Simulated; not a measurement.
Geometry optimisation, DFT PBE-D3(BJ), scalar-relativistic, plane waves, PAW.

input.yaml

```yaml
accuracy: low
crystal:
  lattice:
    - [8.485281, 0.0, 0.0]
    - [-4.242641, 7.981078, 0.0]
    - [0.0, 0.0, 16.491914]
  atoms:
    - { symbol: Nb, position: [0.0, 0.0, 0.0606358] }
    - { symbol: Ru, position: [0.1603232, 0.3206463, 0.1151099] }
    - { symbol: Nb, position: [0.3206463, 0.1412926, 0.1695841] }
    - { symbol: Ru, position: [0.4809695, 0.4619389, 0.2240582] }
    - { symbol: Nb, position: [0.1412926, 0.2825852, 0.2785323] }
    - { symbol: Ru, position: [0.3016158, 0.1032315, 0.3330065] }
    - { symbol: Nb, position: [0.0, 0.5, 0.0606358] }
    - { symbol: Ru, position: [0.1603232, 0.8206463, 0.1151099] }
    - { symbol: Nb, position: [0.3206463, 0.6412926, 0.1695841] }
    - { symbol: Ru, position: [0.4809695, 0.9619389, 0.2240582] }
    - { symbol: Nb, position: [0.1412926, 0.7825852, 0.2785323] }
    - { symbol: Ru, position: [0.3016158, 0.6032315, 0.3330065] }
    - { symbol: Nb, position: [0.5, 0.0, 0.0606358] }
    - { symbol: Ru, position: [0.6603232, 0.3206463, 0.1151099] }
    - { symbol: Nb, position: [0.8206463, 0.1412926, 0.1695841] }
    - { symbol: Ru, position: [0.9809695, 0.4619389, 0.2240582] }
    - { symbol: Nb, position: [0.6412926, 0.2825852, 0.2785323] }
    - { symbol: Ru, position: [0.8016158, 0.1032315, 0.3330065] }
    - { symbol: Nb, position: [0.5, 0.5, 0.0606358] }
    - { symbol: Ru, position: [0.6603232, 0.8206463, 0.1151099] }
    - { symbol: Nb, position: [0.8206463, 0.6412926, 0.1695841] }
    - { symbol: Ru, position: [0.9809695, 0.9619389, 0.2240582] }
    - { symbol: Nb, position: [0.6412926, 0.7825852, 0.2785323] }
    - { symbol: Ru, position: [0.8016158, 0.6032315, 0.3330065] }
    - { symbol: F, position: [0.5498744, 0.6054108, 0.3851532] }
basis:
  ecutwfc: 420.0
kpoints:
  mp_grid: { grid: [2, 2, 1] }
hamiltonian:
  xc: pbe
  dispersion: d3bj
scf:
  occupations: { method: fermi_dirac, width: 0.1 }
  lower_state_search: "off"
relax:
  f_tol: 0.08
  max_steps: 25
  adjacent_minimum: "off"
  constraints: [{ sites: [0, 6, 12, 18] }]
output:
  write_density: true
  write_potential: true
  elf: true
  volumetric_format: npy
```

Command:

```bash
$ dft run input.yaml --threads 4 --pin off --max-ram 10240MiB --backend cpu --events-out ev --progress --plain --runs-dir out
```

Where does it end, and by what steps?

It converged. The threshold is loose, so the end isn't yet a minimum. Limits of this set-up: coarse k mesh, thin slab, slab without dipole correction, odd electron count without spin, low accuracy level. After 14 steps the energy has fallen by 2.869 eV; F25 moved furthest, 1.54 Å. Parted: Ru24–F25.

```
step  energy less start (eV)  largest force component (eV/Å)  accepted
   0                  0.0000                           2.169       yes
   1                 -1.2347                           1.008       yes
   2                 -1.8475                           0.669       yes
   3                 -2.1878                           0.297       yes
   4                 -2.4180                           0.261       yes
   5                 -2.5648                           0.296       yes
   6                 -2.6361                           0.205       yes
   7                 -2.7083                           0.196       yes
   8                 -2.7753                           0.191       yes
   9                 -2.8298                           0.144       yes
  10                 -2.8351                           0.521       yes
  11                 -2.8632                           0.135       yes
  12                 -2.8650                           0.089       yes
  13                 -2.8668                           0.116       yes
  14                 -2.8689                           0.066       yes
```

```xyz
25
Lattice="8.4853 0.0000 0.0000 -4.2426 7.9811 0.0000 0.0000 0.0000 16.4919" Properties=species:S:1:pos:R:3
Nb 0.000 0.000 1.000
Ru 0.024 2.750 1.849
Nb 2.122 1.381 2.569
Ru 2.123 4.129 3.573
Nb 0.007 2.650 4.496
Ru 2.164 1.287 5.060
Nb -2.121 3.991 1.000
Ru -2.108 6.727 1.863
Nb 0.003 5.377 2.609
Ru 0.080 7.989 3.540
Nb -2.082 6.714 4.516
Ru -0.210 5.100 5.147
Nb 4.243 0.000 1.000
Ru 4.228 2.764 1.855
Nb 6.373 1.384 2.480
Ru 6.354 4.002 3.541
Nb 4.232 2.704 4.484
Ru 6.356 1.269 4.981
Nb 2.121 3.991 1.000
Ru 2.118 6.728 1.885
Nb 4.240 5.414 2.547
Ru 4.201 7.980 3.576
Nb 2.047 6.629 4.817
Ru 4.309 5.372 5.005
F 1.234 6.085 6.557
```

Whether the end is a true minimum wasn't checked by a vibrational analysis.

Time of the run: 2.5 min on 4 threads of INTEL(R) XEON(R) PLATINUM 8581C CPU @ 2.30GHz (Emerald Rapids) (shared host), peak memory 4.3 GiB.
